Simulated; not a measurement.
# Fe (P6_3/mmc): scan of the energy under strain from a Python script

What does a strain cost in Fe (P6_3/mmc)? The task is a scan of the energy under strain, for Fe (P6_3/mmc).

This is Fe in the hcp structure; at room conditions it is bcc.

Program: an electronic-structure code, driven from Python. Level of theory: DFT PBEsol, plane waves, PAW. These are calculated values, not measurements.

## Step 1: Starting point

Symmetry: P6_3/mmc, No. 194, hexagonal system. The conventional cell has a = 2.347 Å, b = 2.347 Å, c = 3.797 Å, α = 90.00°, β = 90.00°, γ = 120.00°. Fe (site symmetry -6m2) is surrounded by 12 Fe at 2.33 to 2.35 Å.

No structure file is read: the coordinates are typed or built in the script.

## Step 2: The code

Input file fe_strain.py:

```python
'''Energy of Fe under biaxial strain, ions carried with the cell.'''

import dft as az
import matplotlib.pyplot as plt
import numpy as np

SMEARING = 'fermi_dirac'
WIDTH_EV = 0.15
CUTOFF_EV = 520
KGRID = (17, 17, 9)

VECTORS = np.array([
    [2.347, 0.0, 0.0],
    [-1.1735, 2.03256162, 0.0],
    [0.0, 0.0, 3.797],
])
SITES = [
    ('Fe', [1 / 3, 2 / 3, 0.25], 3.5),
    ('Fe', [2 / 3, 1 / 3, 0.75], 3.5),
]


def crystal_on(cell):
    crystal = az.Crystal(lattice=az.Lattice.of(cell))
    for symbol, position, moment in SITES:
        crystal = crystal.atom(symbol, position, moment=moment or None)
    return crystal

# clamped ions: the fractional positions stay as typed
values = np.linspace(-0.03, 0.03, 7)
energies = []
for d in values:
    strain = np.diag([d, d, 0])
    cell = VECTORS @ (np.eye(3) + strain)
    calc = (
        crystal_on(cell).calculation()
        .functional(az.Functional.PBESOL)
        .pseudopotentials('paw')
        .occupations(SMEARING, width=WIDTH_EV)
        .spin('collinear')
        .basis(CUTOFF_EV)
        .kpoints(*KGRID)
        .stress()
    )
    report = calc.run(threads=1).report
    energies.append(report['free_energy_ev'] / len(SITES))
    s = report['stress_gpa']
    print(f'd = {d:+.4f}  stress xx yy zz xy (GPa, compression positive): {s[0][0]:8.3f} {s[1][1]:8.3f} {s[2][2]:8.3f} {s[0][1]:8.3f}')
energies = np.array(energies)

for value, e in zip(values, energies):
    print(f'strain {value:7.3f}   E - Emin = {1000 * (e - energies.min()):9.3f} meV/atom')
plt.figure(figsize=(4.5, 3))
plt.plot(values, 1000 * (energies - energies.min()), 'o-')
plt.xlabel('strain')
plt.ylabel('meV/atom')
plt.tight_layout()
plt.savefig('strain.png', dpi=100)
curvature = 2 * np.polyfit(values, energies, 3)[1]
volume = abs(np.linalg.det(VECTORS)) / len(SITES)
print(f'd2E/dd2 over the volume: {curvature / volume * 160.21766:.1f} GPa')
```

## Step 3: The input behind the calls

The package turns the script's settings into the engine's input (first run):

```yaml
crystal:
  lattice:
    - [2.27659, 0.0, 0.0]
    - [-1.138295, 1.9715847714, 0.0]
    - [0.0, 0.0, 3.797]
  atoms:
    - { symbol: Fe, position: [0.3333333333333333, 0.6666666666666666, 0.25], spin: 3.5 }
    - { symbol: Fe, position: [0.6666666666666666, 0.3333333333333333, 0.75], spin: 3.5 }
basis:
  ecutwfc: 520.0
kpoints:
  mp_grid:
    grid: [17, 17, 9]
hamiltonian:
  xc: pbesol
  pseudopotentials:
    kind: paw
magnetization:
  spin_polarized: true
scf:
  occupations:
    method: fermi_dirac
    width: 0.15
output:
  stress: true
```

## Step 4: Running it

Launch:

```bash
python fe_strain.py
```

Standard output:

```text
RunWarning: the starting moments were not kept: the SCF closed with an absolute magnetisation of 1.4e-7 μB, where they sum to 7 μB in size (2 sites). That is at most 0.1 of that sum. Measured as dr2_m measures the in/out step, that magnetisation stands 7.3e-15 eV from none, at or under the dr2_threshold of 1.0e-7 eV: it is no larger than a step whose dr2_m would equal this threshold. The system may hold no moment; this SCF shows only that its start led to no more than that. To try another start: raise the starting moments (crystal.atoms[].spin, magnetization.per_species, magnetization.initial_magnetization, or on a non-collinear deck that types none of these the spinor_matrix: blocks that [...]
d = -0.0300  stress xx yy zz xy (GPa, compression positive):   77.183   77.183   39.612   -0.000
d = -0.0200  stress xx yy zz xy (GPa, compression positive):   62.117   62.117   33.937    0.000
d = -0.0100  stress xx yy zz xy (GPa, compression positive):   48.545   48.545   28.692   -0.000
d = +0.0000  stress xx yy zz xy (GPa, compression positive):   36.338   36.338   23.839    0.000
d = +0.0100  stress xx yy zz xy (GPa, compression positive):   25.380   25.380   19.339   -0.000
d = +0.0200  stress xx yy zz xy (GPa, compression positive):   15.562   15.562   15.157    0.000
d = +0.0300  stress xx yy zz xy (GPa, compression positive):    6.784    6.784   11.267   -0.000
strain  -0.030   E - Emin =   256.857 meV/atom
strain  -0.020   E - Emin =   180.238 meV/atom
strain  -0.010   E - Emin =   118.768 meV/atom
strain   0.000   E - Emin =    71.159 meV/atom
strain   0.010   E - Emin =    36.220 meV/atom
strain   0.020   E - Emin =    12.844 meV/atom
strain   0.030   E - Emin =     0.000 meV/atom
d2E/dd2 over the volume: 2252.1 GPa
```

(Warnings from the package without file and line, shortened, repeats left out.)

Run time: 90 s. Hardware: 1 thread of Arm Neoverse V2, shared host; peak memory 0.55 GiB.

## Step 5: What changed from run to run

The engine's inputs for some of the other runs:

Run 2, against run 1:

```diff
@@ -3,2 +3,2 @@
-    - [2.27659, 0.0, 0.0]
-    - [-1.138295, 1.9715847714, 0.0]
+    - [2.3000599999999998, 0.0, 0.0]
+    - [-1.1500299999999999, 1.9919103876, 0.0]
```

Run 4, against run 1:

```diff
@@ -3,2 +3,2 @@
-    - [2.27659, 0.0, 0.0]
-    - [-1.138295, 1.9715847714, 0.0]
+    - [2.347, 0.0, 0.0]
+    - [-1.1735, 2.03256162, 0.0]
```

Run 7, against run 1:

```diff
@@ -3,2 +3,2 @@
-    - [2.27659, 0.0, 0.0]
-    - [-1.138295, 1.9715847714, 0.0]
+    - [2.41741, 0.0, 0.0]
+    - [-1.208705, 2.0935384686000003, 0.0]
```

## Step 6: The runs side by side

One row for each of the 7 runs:

| run | strain | energy from run 7 (meV/atom) | pressure (GPa) | SCF cycles | CPU time (s) |
| --- | --- | --- | --- | --- | --- |
| 1 | -0.030 | 256.86 | 64.66 | 11 | 12 |
| 2 | -0.020 | 180.24 | 52.72 | 11 | 12 |
| 3 | -0.010 | 118.77 | 41.93 | 11 | 12 |
| 4 | 0.000 | 71.16 | 32.17 | 11 | 13 |
| 5 | 0.010 | 36.22 | 23.37 | 11 | 13 |
| 6 | 0.020 | 12.84 | 15.43 | 11 | 13 |
| 7 | 0.030 | 0.00 | 8.28 | 11 | 13 |

Energies are free energies F = E - TS of the smeared occupations. 

## Step 7: Summary of results

```
                  quantity            value
curvature under the strain       2252.1 GPa
             runs compared                7
           range of energy  256.86 meV/atom
      lowest point, strain            0.030
```

In words: Against the unstrained cell the energy per atom changes by +185.70 meV at one end of the scan and -71.16 meV at the other, and its second derivative over the volume is 2252.1 GPa. The lowest row is an end of the scan, as the cell stands under stress. Notes:
- The SCF didn't keep the moments it started from (some shrank, vanished or turned); what is printed is the state reached.
- A Fermi-Dirac width this large means warm electrons, whose thermal share enters the free energy.
- The curvature belongs to this strain pattern and to the cell's stress; it equals a single elastic constant only for simple patterns.
- In a metal a curvature from energy changes of a few meV or less hangs on mesh and smearing, in size and even in sign.
- At these settings the cell as given stands under about 32 GPa, so it isn't at this functional's equilibrium volume.
- This isn't the structure that Fe takes at ambient conditions.
- The ions keep their fractional positions (clamped ions). The starting moments were not kept in at least one run, so it stands on a weaker or other magnetic state than the one typed.
